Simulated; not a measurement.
# GaGeH₂ (quartet): from a generated start to a stationary point

Aim: relax a generated start of GaGeH₂ (quartet) and see which bonds hold.

Program: an electronic-structure code, Gaussian basis. Level of theory: UKS PBE0/def2-TZVP. These are calculated values, not measurements.

**1. Where the work starts**

4 atoms, charge 0, spin multiplicity 4.

Atoms are counted from 1 here; the program's logs count them from 0.

Bond lengths: Ge1–Ga2 2.391 Å, Ge1–H3 1.911 Å, Ge1–H4 1.911 Å. Angles: Ga2–Ge1–H3 133.6°, Ga2–Ge1–H4 133.6°, H3–Ge1–H4 92.8°.

As a file:

| atom | x (Å) | y (Å) | z (Å) |
| --- | --- | --- | --- |
| Ge1 | -1.13612 | -0.00989 | 0.00134 |
| Ga2 | 1.25460 | 0.01093 | -0.00147 |
| H3 | -2.46599 | 1.36270 | 0.00007 |
| H4 | -2.44188 | -1.40543 | 0.00570 |

The start was built by rule and, where that kept it together, relaxed with GFN2-xTB. Sticks and bond lists go by distance. No spin-orbit coupling is included. 

**2. Relaxation**

Input file in.yaml:

```yaml
crystal:
  periodic: [false, false, false]
  atoms:
    - {symbol: Ge, position_ang: [-1.136122, -0.009893, 0.001335]}
    - {symbol: Ga, position_ang: [1.254604, 0.010925, -0.001475]}
    - {symbol: H, position_ang: [-2.465989, 1.362697, 0.000067]}
    - {symbol: H, position_ang: [-2.441878, -1.405433, 0.005702]}
basis:
  gaussian: {orbitals: def2-TZVP}
magnetization: {spin_polarized: true, initial_magnetization: 3}
hamiltonian: {xc: pbe0}
relax: {f_tol: 0.004, max_steps: 80}
```

Command:

```bash
$ dft run in.yaml --threads 1 --pin off --events-out ev --progress --plain --max-ram 2176MiB
```

Log:

```text
Functional definition: PBE0
  name "PBE0"
  cite "Adamo & Barone, J. Chem. Phys. 110, 6158 (1999) doi:10.1063/1.478522"
  cite "Perdew, Burke & Ernzerhof, Phys. Rev. Lett. 77, 3865 (1996) doi:10.1103/PhysRevLett.77.3865"
  parent pbe
  parameter a = 0.25
  parameter kappa = 0.804
  parameter beta = 0.06672455060314922
  exchange = (1 - a)*pbe_x(kappa = kappa, mu = beta*pi^2/3) + a*exact_x
  correlation = pbe_c(beta = beta)
778 factors; integrals over basis functions are off by at most 3.2e-4 eV
mean field evaluation 1: about -108909.0640 eV, gradient 1.6e1 eV
mean field evaluation 2: about -108907.0825 eV, gradient 2.5e1 eV
mean field evaluation 4: about -108910.4094 eV, gradient 1.3e0 eV
mean field evaluation 8: about -108910.4353 eV, gradient 7.6e-2 eV
mean field evaluation 16: about -108910.4354 eV, gradient 3.9e-4 eV
mean field -108910.43541921 eV, -4002.3846795116 hartree, gradient 2.4e-5 eV, S^2 3.758818; 3 other end points of the search recorded, 0 dependent functions left out
the calculation of the forces begins
reference -108910.43544691 eV, -4002.3846805295 hartree; 34, 31 occupied and 74, 77 virtual orbitals, 778 factors
relax step   1: F+E_penalty+E_count = -108910.43541921 eV  Δ(F+E_penalty+E_count) = +0.000e0 eV  max|allowed force component| = 3.554e0 eV/Å  Δτ_max = 0.0000 Å  (55 SCF iters, accepted)
these checks for a lower state are left out or cut short: starts, cluster_reference, orbital_swaps, neighbouring_geometries, increment
778 factors; integrals over basis functions are off by at most 2.8e-4 eV
mean field evaluation 32: about -108911.6855 eV, gradient 3.5e-1 eV
mean field -108911.68972504 eV, -4002.4307744006 hartree, gradient 2.2e-5 eV, S^2 3.755437; 0 other end points of the search recorded, 0 dependent functions left out
the calculation of the forces begins
reference -108911.68975324 eV, -4002.4307754369 hartree; 34, 31 occupied and 74, 77 virtual orbitals, 778 factors
relax step   2: F+E_penalty+E_count = -108911.68972504 eV  Δ(F+E_penalty+E_count) = -1.254e0 eV  max|allowed force component| = 6.576e-1 eV/Å  Δτ_max = 0.1945 Å  (36 SCF iters, accepted)
these checks for a lower state are left out or cut short: starts, cluster_reference, orbital_swaps, neighbouring_geometries, increment
778 factors; integrals over basis functions are off by at most 3.2e-4 eV
mean field -108911.77028039 eV, -4002.4337347549 hartree, gradient 1.4e-5 eV, S^2 3.754695; 0 other end points of the search recorded, 0 dependent functions left out
the calculation of the forces begins
reference -108911.77030780 eV, -4002.4337357622 hartree; 34, 31 occupied and 74, 77 virtual orbitals, 778 factors
relax step   3: F+E_penalty+E_count = -108911.77028039 eV  Δ(F+E_penalty+E_count) = -8.056e-2 eV  max|allowed force component| = 2.740e-1 eV/Å  Δτ_max = 0.1231 Å  (37 SCF iters, accepted)
these checks for a lower state are left out or cut short: starts, cluster_reference, orbital_swaps, neighbouring_geometries, increment
778 factors; integrals over basis functions are off by at most 3.2e-4 eV
mean field -108911.77733225 eV, -4002.4339939060 hartree, gradient 2.3e-5 eV, S^2 3.754783; 0 other end points of the search recorded, 0 dependent functions left out
the calculation of the forces begins
reference -108911.77735978 eV, -4002.4339949178 hartree; 34, 31 occupied and 74, 77 virtual orbitals, 778 factors
relax step   4: F+E_penalty+E_count = -108911.77733225 eV  Δ(F+E_penalty+E_count) = -7.052e-3 eV  max|allowed force component| = 3.287e-2 eV/Å  Δτ_max = 0.0204 Å  (39 SCF iters, accepted)
these checks for a lower state are left out or cut short: starts, cluster_reference, orbital_swaps, neighbouring_geometries, increment
778 factors; integrals over basis functions are off by at most 3.1e-4 eV
mean field -108911.77738771 eV, -4002.4339959441 hartree, gradient 1.5e-5 eV, S^2 3.754840; 0 other end points of the search recorded, 0 dependent functions left out
the calculation of the forces begins
reference -108911.77741525 eV, -4002.4339969562 hartree; 34, 31 occupied and 74, 77 virtual orbitals, 778 factors
relax step   5: F+E_penalty+E_count = -108911.77738771 eV  Δ(F+E_penalty+E_count) = -5.546e-5 eV  max|allowed force component| = 4.461e-2 eV/Å  Δτ_max = 0.0064 Å  (31 SCF iters, accepted)
these checks for a lower state are left out or cut short: starts, cluster_reference, orbital_swaps, neighbouring_geometries, increment
778 factors; integrals over basis functions are off by at most 3.1e-4 eV
mean field evaluation 64: about -108911.7775 eV, gradient 2.9e-4 eV
mean field -108911.77748564 eV, -4002.4339995429 hartree, gradient 1.3e-5 eV, S^2 3.754791; 0 other end points of the search recorded, 0 dependent functions left out
the calculation of the forces begins
reference -108911.77751318 eV, -4002.4340005551 hartree; 34, 31 occupied and 74, 77 virtual orbitals, 778 factors
relax step   6: F+E_penalty+E_count = -108911.77748564 eV  Δ(F+E_penalty+E_count) = -9.793e-5 eV  max|allowed force component| = 8.896e-3 eV/Å  Δτ_max = 0.0030 Å  (31 SCF iters, accepted)
these checks for a lower state are left out or cut short: starts, cluster_reference, orbital_swaps, neighbouring_geometries, increment
778 factors; integrals over basis functions are off by at most 3.1e-4 eV
mean field -108911.77748858 eV, -4002.4339996509 hartree, gradient 3.6e-5 eV, S^2 3.754797; 0 other end points of the search recorded, 0 dependent functions left out
the calculation of the forces begins
reference -108911.77751611 eV, -4002.4340006629 hartree; 34, 31 occupied and 74, 77 virtual orbitals, 778 factors
relax step   7: F+E_penalty+E_count = -108911.77748858 eV  Δ(F+E_penalty+E_count) = -2.940e-6 eV  max|allowed force component| = 4.816e-3 eV/Å  Δτ_max = 0.0010 Å  (27 SCF iters, accepted)
these checks for a lower state are left out or cut short: starts, cluster_reference, orbital_swaps, neighbouring_geometries, increment
778 factors; integrals over basis functions are off by at most 3.1e-4 eV
mean field -108911.77748967 eV, -4002.4339996912 hartree, gradient 1.6e-5 eV, S^2 3.754796; 0 other end points of the search recorded, 0 dependent functions left out
the calculation of the forces begins
reference -108911.77751721 eV, -4002.4340007033 hartree; 34, 31 occupied and 74, 77 virtual orbitals, 778 factors
relax step   8: F+E_penalty+E_count = -108911.77748967 eV  Δ(F+E_penalty+E_count) = -1.095e-6 eV  max|allowed force component| = 4.670e-6 eV/Å  Δτ_max = 0.0003 Å  (24 SCF iters, accepted)
778 factors; integrals over basis functions are off by at most 3.1e-4 eV
mean field evaluation 96: about -108911.2744 eV, gradient 2.5e0 eV
mean field -108911.77748967 eV, -4002.4339996912 hartree, gradient 1.6e-5 eV, S^2 3.754796; 2 other end points of the search recorded, 0 dependent functions left out
the calculation of the forces begins
reference -108911.77751721 eV, -4002.4340007033 hartree; 34, 31 occupied and 74, 77 virtual orbitals, 778 factors
Total energy: -108911.77751721 eV, -4002.4340007033 hartree
Atom 0 at    -1.362914    -0.011868     0.001602 Å, force    -0.000001    -0.000000     0.000000 eV/Å
Atom 1 at     1.018813     0.008872    -0.001198 Å, force    -0.000005    -0.000000     0.000000 eV/Å
Atom 2 at    -2.233797     1.261338     0.000006 Å, force     0.000003    -0.000002     0.000000 eV/Å
Atom 3 at    -2.211487    -1.300047     0.005220 Å, force     0.000003     0.000002    -0.000000 eV/Å
Dipole moment:    -0.055706    -0.000485     0.000065 e Å
```

Run time: 70 s. Hardware: 1 thread of Arm Neoverse V1, shared host; peak memory 0.27 GiB.

The steps of the relaxation:

| step | energy from step 1 (eV) | largest force component (eV/Å) |
| --- | --- | --- |
| 1 | 0.0000 | 3.5542 |
| 2 | -1.2543 | 0.6576 |
| 3 | -1.3349 | 0.2740 |
| 4 | -1.3419 | 0.0329 |
| 5 | -1.3420 | 0.0446 |
| 6 | -1.3421 | 0.0089 |
| 7 | -1.3421 | 0.0048 |
| 8 | -1.3421 | 0.0000 |

Close pairs (by a distance rule), those that changed most:

| bond | before (Å) | after (Å) | change (Å) |
| --- | --- | --- | --- |
| Ge1–H3 | 1.911 | 1.543 | -0.369 |
| Ge1–H4 | 1.911 | 1.543 | -0.369 |
| Ge1–Ga2 | 2.391 | 2.382 | -0.009 |

Mulliken charges at the end point, from the report:

| atom | value (e) |
| --- | --- |
| Ge1 | -0.11 |
| Ga2 | 0.01 |
| H3 | 0.05 |
| H4 | 0.05 |

At the end: Bond lengths: Ge1–Ga2 2.382 Å, Ge1–H3 1.543 Å, Ge1–H4 1.543 Å. Angles: Ga2–Ge1–H3 123.9°, Ga2–Ge1–H4 123.9°, H3–Ge1–H4 112.3°.

**3. Outcome**

| quantity | value |
| --- | --- |
| steps | 8 |
| energy gained | 1.342 eV |
| shift from the start (rms) | 0.243 Å |
| total energy | -108911.7775 eV |
| dipole moment | 0.27 D |
| ⟨S²⟩ | 3.755 |

**Reading.** The bonds of the start are those of the end. Ge1–H3 went from 1.911 to 1.543 Å. No vibrations were run, so this is a stationary point, not a proven minimum, and this spin need not be the ground state's.
